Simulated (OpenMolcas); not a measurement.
# Mo²⁺ among point charges: CASSCF levels and susceptibility

How does a field of 6 point charges split the states of Mo²⁺, and what χT follows?

The numbers are computed with OpenMolcas 26.06 (state-averaged CASSCF, spin-orbit coupling by RASSI with atomic mean-field integrals), except any that are marked as measured or tabulated.

1 further run of the same task is left out (it didn't finish).

## Step 1: Starting point

```
Species                           : Mo²⁺ (molybdenum, Z = 42, 40 electrons)
Basis                             : ANO-RCC-VDZP [6s5p3d1f], 43 functions
Scalar Hamiltonian                : DKH2, point nucleus
Inactive shells                   : 1s 2s 2p 3s 3p 3d 4s 4p
Active space                      : 4 electrons in 5 orbitals (4d)
Some configurations of this space : 4d4
Orbitals                          : optimised for each spin and parity, averaged over all roots
```

Outer shells as boxes (Hund's rule):

4d4
```
4d [↑ ][↑ ][↑ ][↑ ][  ]
```

The ion sits among 6 point charges of -1.7 e arranged as an octahedron (Oh), 2.07 Å from the ion. The active orbitals were held to one l.

Each step is its own input file, run in one work folder so that later steps find the files of earlier ones. Labels, J, g values, rates, χT and fits are worked out afterwards by a script from the matrices that RASSI stores. The input lists half of the charges; inversion (Group=XYZ) makes the rest.

## Step 2: One- and two-electron integrals

a.inp

```
&GATEWAY
Coord
1

Mo 0.0 0.0 0.0
Basis=ANO-RCC-VDZP
Group=XYZ
NoMove
AngMom=0.0 0.0 0.0
AMFI
XField
3 Angstrom 0
2.070000 0.000000 0.000000 -1.700000
0.000000 2.070000 0.000000 -1.700000
0.000000 0.000000 2.070000 -1.700000
&SEWARD
```

The program printed:

```text
Basis set label: MO.ANO-RCC...6S5P3D1F.

      Electronic valence basis set:
      ------------------
      Associated Effective Charge  42.000000 au
      Associated Actual Charge     42.000000 au
      Nuclear Model: Point charge

      Shell  nPrim  nBasis  Cartesian Spherical Contaminant
         s      21       6        X
         p      18       5        X
         d      13       3                 X
         f       6       1                 X
                  Relativistic Douglas-Kroll-Hess integrals:
                    - DKH order of Hamiltonian: 2
                    - DKH order of Properties : 0
                  Atomic mean-field integrals
```

## Step 3: Reference wave functions, quintets of even parity, 5 roots

a.inp

```
&RASSCF
FileOrb=start.orb
Symmetry=1
Spin=5
nActEl=4 0 0
Inactive=9 9
Ras2=5 0
CIRoot=5 5 1
SDav=5
CIMx=300
Iter=120 100
PrWF=0.3
OrbListing=Nothing
MaxOrb=0
SupSym
1
15 4 5 6 7 8 10 11 12 13 14 17 18 19 20 21
0
>>> COPY $Project.JobIph JOB001
```

start.orb holds the contracted functions of the basis, ordered by shell, or the orbitals of the step before.

The program printed (excerpt; [...] marks lines left out):

```text
[...]
      Number of active orbitals                  5
[...]
      Spin quantum number                      2.0
[...]
      Active orbitals                            5   0
[...]
      Number of CSFs                             5
      Number of root(s) required                 5
[...]
      Convergence after  8 iterations
[...]
      Natural orbitals and occupation numbers for root  1
      sym 1:   1.000000   1.000000   1.000000  -0.000000   1.000000
      Natural orbitals and occupation numbers for root  2
      sym 1:   1.000000   1.000000   0.000000   1.000000   1.000000
      Natural orbitals and occupation numbers for root  3
      sym 1:   0.000000   1.000000   1.000000   1.000000   1.000000
::    RASSCF root number  1 Total energy:  -4050.19705250
::    RASSCF root number  2 Total energy:  -4050.19705250
::    RASSCF root number  3 Total energy:  -4050.13252298
::    RASSCF root number  4 Total energy:  -4050.13252298
::    RASSCF root number  5 Total energy:  -4050.13252298
```

## Step 4: Reference wave functions, triplets of even parity, 45 roots

a.inp

```
&RASSCF
FileOrb=start.orb
Symmetry=1
Spin=3
nActEl=4 0 0
Inactive=9 9
Ras2=5 0
CIRoot=45 45 1
SDav=45
CIMx=300
Iter=120 100
PrWF=0.3
OrbListing=Nothing
MaxOrb=0
SupSym
1
15 4 5 6 7 8 10 11 12 13 14 17 18 19 20 21
0
>>> COPY $Project.JobIph JOB002
```

The program printed (excerpt; [...] marks lines left out):

```text
[...]
      Number of active orbitals                  5
[...]
      Spin quantum number                      1.0
[...]
      Active orbitals                            5   0
[...]
      Number of CSFs                            45
      Number of root(s) required                45
[...]
      Convergence after  7 iterations
[...]
      Natural orbitals and occupation numbers for root  1
      sym 1:   0.035742   1.000161   0.015059   1.949214   0.999824
      Natural orbitals and occupation numbers for root  2
      sym 1:   0.999918   1.949121   0.015084   1.000072   0.035806
      Natural orbitals and occupation numbers for root  3
      sym 1:   1.949293   1.000135   0.035687   0.999846   0.015040
::    RASSCF root number  1 Total energy:  -4050.18456000
::    RASSCF root number  2 Total energy:  -4050.18456000
::    RASSCF root number  3 Total energy:  -4050.18456000
[...]
::    RASSCF root number 27 Total energy:  -4050.05394239
::    RASSCF root number 28 Total energy:  -4050.04768455
::    RASSCF root number 29 Total energy:  -4050.04768455
::    RASSCF root number 30 Total energy:  -4050.03626101
```

## Step 5: Reference wave functions, singlets of even parity, 50 roots

a.inp

```
&RASSCF
FileOrb=start.orb
Symmetry=1
Spin=1
nActEl=4 0 0
Inactive=9 9
Ras2=5 0
CIRoot=50 50 1
SDav=50
CIMx=300
Iter=120 100
PrWF=0.3
OrbListing=Nothing
MaxOrb=0
SupSym
1
15 4 5 6 7 8 10 11 12 13 14 17 18 19 20 21
0
>>> COPY $Project.JobIph JOB003
```

The program printed (excerpt; [...] marks lines left out):

```text
[...]
      Number of active orbitals                  5
[...]
      Spin quantum number                      0.0
[...]
      Active orbitals                            5   0
[...]
      Number of CSFs                            50
      Number of root(s) required                50
[...]
      Convergence after  7 iterations
[...]
      Natural orbitals and occupation numbers for root  1
      sym 1:   1.900970   1.139537   0.064577   0.019628   0.875288
      Natural orbitals and occupation numbers for root  2
      sym 1:   0.921752   1.082927   0.018134   0.065669   1.911518
      Natural orbitals and occupation numbers for root  3
      sym 1:   1.038647   1.904341   0.023452   0.072421   0.961139
::    RASSCF root number  1 Total energy:  -4050.14976044
::    RASSCF root number  2 Total energy:  -4050.14976044
::    RASSCF root number  3 Total energy:  -4050.14976044
[...]
::    RASSCF root number 27 Total energy:  -4050.02600638
::    RASSCF root number 28 Total energy:  -4050.01889011
::    RASSCF root number 29 Total energy:  -4049.99336783
::    RASSCF root number 30 Total energy:  -4049.99336783
```

## Step 6: RASSI: spin-orbit coupling between the states

a.inp

```
&RASSI
NrOfJobIphs=3 5 45 50
1 2 3 4 5
1 2 3 4 5 6 7 8 9 10 11 12 13 14 15 16 17 18 19 20 21 22 23 24 25 26 27
28 29 30 31 32 33 34 35 36 37 38 39 40 41 42 43 44 45
1 2 3 4 5 6 7 8 9 10 11 12 13 14 15 16 17 18 19 20 21 22 23 24 25 26 27
28 29 30 31 32 33 34 35 36 37 38 39 40 41 42 43 44 45 46 47 48 49 50
IphNames
JOB001
JOB002
JOB003
EJob
SpinOrbit
DIPRint=1.0
SOCoupling=1000.0
Subsets=2
Property=9
'ANGMOM' 1 'ANGMOM' 2 'ANGMOM' 3 'MLTPL  1' 1 'MLTPL  1' 2 'MLTPL  1' 3
'AMFI' 1 'AMFI' 2 'AMFI' 3
SOProperty=3
'ANGMOM' 1 'ANGMOM' 2 'ANGMOM' 3
```

The program printed (excerpt; [...] marks lines left out):

```text
SPIN-FREE ENERGIES:
  (Shifted by EMIN (a.u.) =      -4050.1970525036)
 SF State       Relative EMIN(au)   Rel lowest level(eV)    D:o, cm**(-1)      L_eff
     1             0.0000000000        0.0000000000              0.0000         2.0
     2             0.0000000000        0.0000000000              0.0000         2.0
     6             0.0124925051        0.3399383817           2741.7880         3.9
     7             0.0124925051        0.3399383817           2741.7880         3.9
     8             0.0124925051        0.3399383817           2741.7880         3.9
    51             0.0472920614        1.2868825486          10379.4077         4.6
    52             0.0472920614        1.2868825486          10379.4077         4.6
    53             0.0472920614        1.2868825486          10379.4077         4.6
    54             0.0518946278        1.4121247623          11389.5543         4.9
    55             0.0518946278        1.4121247623          11389.5543         4.9
[...]
Eigenvalues of complex Hamiltonian:
   -----------------------------------
  (Shifted by EMIN (a.u.) =      -4050.1970525036)
 SO State       Relative EMIN(au)   Rel lowest level(eV)    D:o, cm**(-1)     J-value
     1            -0.0022019736        0.0000000000              0.0000         2.4
     2            -0.0015325280        0.0182165421            146.9263         2.6
     3            -0.0015325280        0.0182165422            146.9263         2.6
     4            -0.0015325280        0.0182165422            146.9263         1.7
     5            -0.0009236400        0.0347852287            280.5618         2.3
     6            -0.0009236400        0.0347852287            280.5618         2.3
     7            -0.0005612076        0.0446475154            360.1065         2.3
     8            -0.0005612076        0.0446475154            360.1065         2.3
     9            -0.0005612076        0.0446475154            360.1065         2.3
    10            -0.0001777597        0.0550816652            444.2636         2.4
    11             0.0110952779        0.3618366461           2918.4094         3.4
[...]
```

These steps: 34 s of run time, 1 thread, shared host.

Spin-free states, with their symmetry labels:

```
state  degeneracy  E (cm-1)  free-ion L (%)
   5E           2         0         D (100)
  3T1           3      2742          H (41)
  1T2           3     10379          G (52)
   1E           2     11390          I (61)
  5T2           3     14163         D (100)
   3E           2     14829          H (87)
  3T1           3     14925          H (46)
  3T2           3     15619          F (55)
  1A1           1     17090          G (41)
  3A1           1     17197         G (100)
  3A2           1     17619         F (100)
   3E           2     20490          G (49)
  1T2           3     22098          I (61)
  1A2           1     22166          I (92)
  1T1           3     23822          G (45)
  3T1           3     25323          G (40)
   1E           2     26136          D (51)
  3T2           3     27253          D (31)
  3T1           3     30301          H (43)
  3T2           3     31409          H (46)
   3E           2     32782          D (49)
  1A1           1     35277          G (61)
  3T2           3     35290          G (47)
  1T1           3     36185          F (43)
```

With spin-orbit coupling:

| E (cm-1) | Degeneracy | Label | 2S+1 |
| --- | --- | --- | --- |
| 0.0 | 1 | A1 | 5 |
| 146.9 | 3 | T1 | 5 |
| 280.6 | 2 | E | 5 |
| 360.1 | 3 | T2 | 5 |
| 444.3 | 1 | A2 | 5 |
| 2918 | 1 | A1 | 3 |
| 3146 | 3 | T1 | 3 |
| 3438 | 3 | T2 | 3 |
| 3526 | 2 | E | 3 |
| 10624 | 3 | T2 | 1 |
| 11626 | 2 | E | 1 |
| 13700 | 1 | A1 | 5 |
| 13907 | 3 | T1 | 5 |
| 14120 | 3 | T2 | 5 |
| 14317 | 3 | T1 | 5 |
| 14339 | 2 | E | 5 |
| 14697 | 3 | T2 | 5 |
| 15249 | 3 | T1 | 3 |
| 15311 | 3 | T2 | 3 |
| 15346 | 1 | A1 | 3 |
| 15476 | 3 | T1 | 3 |
| 15765 | 2 | E | 3 |
| 15900 | 3 | T2 | 3 |
| 16327 | 3 | T1 | 3 |

The table of states holds 24 of 43 computed; the rest, higher up, is left out.

Powder χT (cm³ K/mol): 0.05 at 2 K, 0.12 at 5 K, 0.25 at 10 K, 0.49 at 20 K, 1.20 at 50 K, 1.96 at 100 K, 2.31 at 150 K, 2.47 at 200 K, 2.57 at 250 K, 2.62 at 300 K.

A ligand-field fit to the states below 45000 cm-1 gives 10Dq = 14771 cm-1, B = 699 cm-1 and C = 2857 cm-1 (C/B = 4.09), with a deviation of 379 cm-1.

Orbitals of the lowest block (energies include the constant potential of the surroundings):

| shell | space | energy (hartree) | mean occupation | ⟨r²⟩ (bohr²) |
| --- | --- | --- | --- | --- |
| 1s | inactive | -736.8186 | 2.000 | 0.00163 |
| 2s | inactive | -105.2474 | 2.000 | 0.0277 |
| 2p | inactive | -93.7026 | 6.000 | 0.0219 |
| 3s | inactive | -17.5606 | 2.000 | 0.208 |
| 3p | inactive | -13.6631 | 6.000 | 0.213 |
| 3d | inactive | -7.3042 | 10.000 | 0.206 |
| 4s | inactive | -1.0360 | 2.000 | 1.40 |
| 4p | inactive | 0.1200 | 6.000 | 1.73 |
| 4d | RAS2 |  | 4.000 | 3.90 |

## Step 7: Outcome

| quantity | value |
| --- | --- |
| method | CASSCF |
| spin-free ground state | 5E, 2-fold in its orbital part |
| first state of the same spin within the active space | 5T2 at 14200 cm⁻¹ |
| lowest level | 1-fold A1 |
| next level | 146.9 cm⁻¹ |
| χT at 300 K | 2.62 cm³ K/mol |
| effective moment at 300 K | 4.58 μB |

What this shows: The spin-free ground state (5E) comes to 100 % from free-ion D terms and keeps the highest spin of the shell. χT at 300 K is 2.62, against 3.01 cm³ K/mol for the spin alone, so spin-orbit coupling lowers it. An active space of the d shell alone favours high spin; real ions in strong fields can be low spin. A ligand-field fit to the states below 45000 cm-1 gives 10Dq = 14771 cm-1, B = 699 cm-1 and C = 2857 cm-1 (C/B = 4.09), with a deviation of 379 cm-1. An orbital doublet at a regular site is open to a Jahn-Teller distortion, which this geometry leaves out. The field of point charges can differ much from that of real complexes. With metal d orbitals alone active, the gaps between spin states are rough; where two lie within a few thousand cm-1, their order is open. This is an electrostatic model: the charges have no orbitals.

Timing: the OpenMolcas run behind this took 34 s of wall time on one thread (processor not recorded).
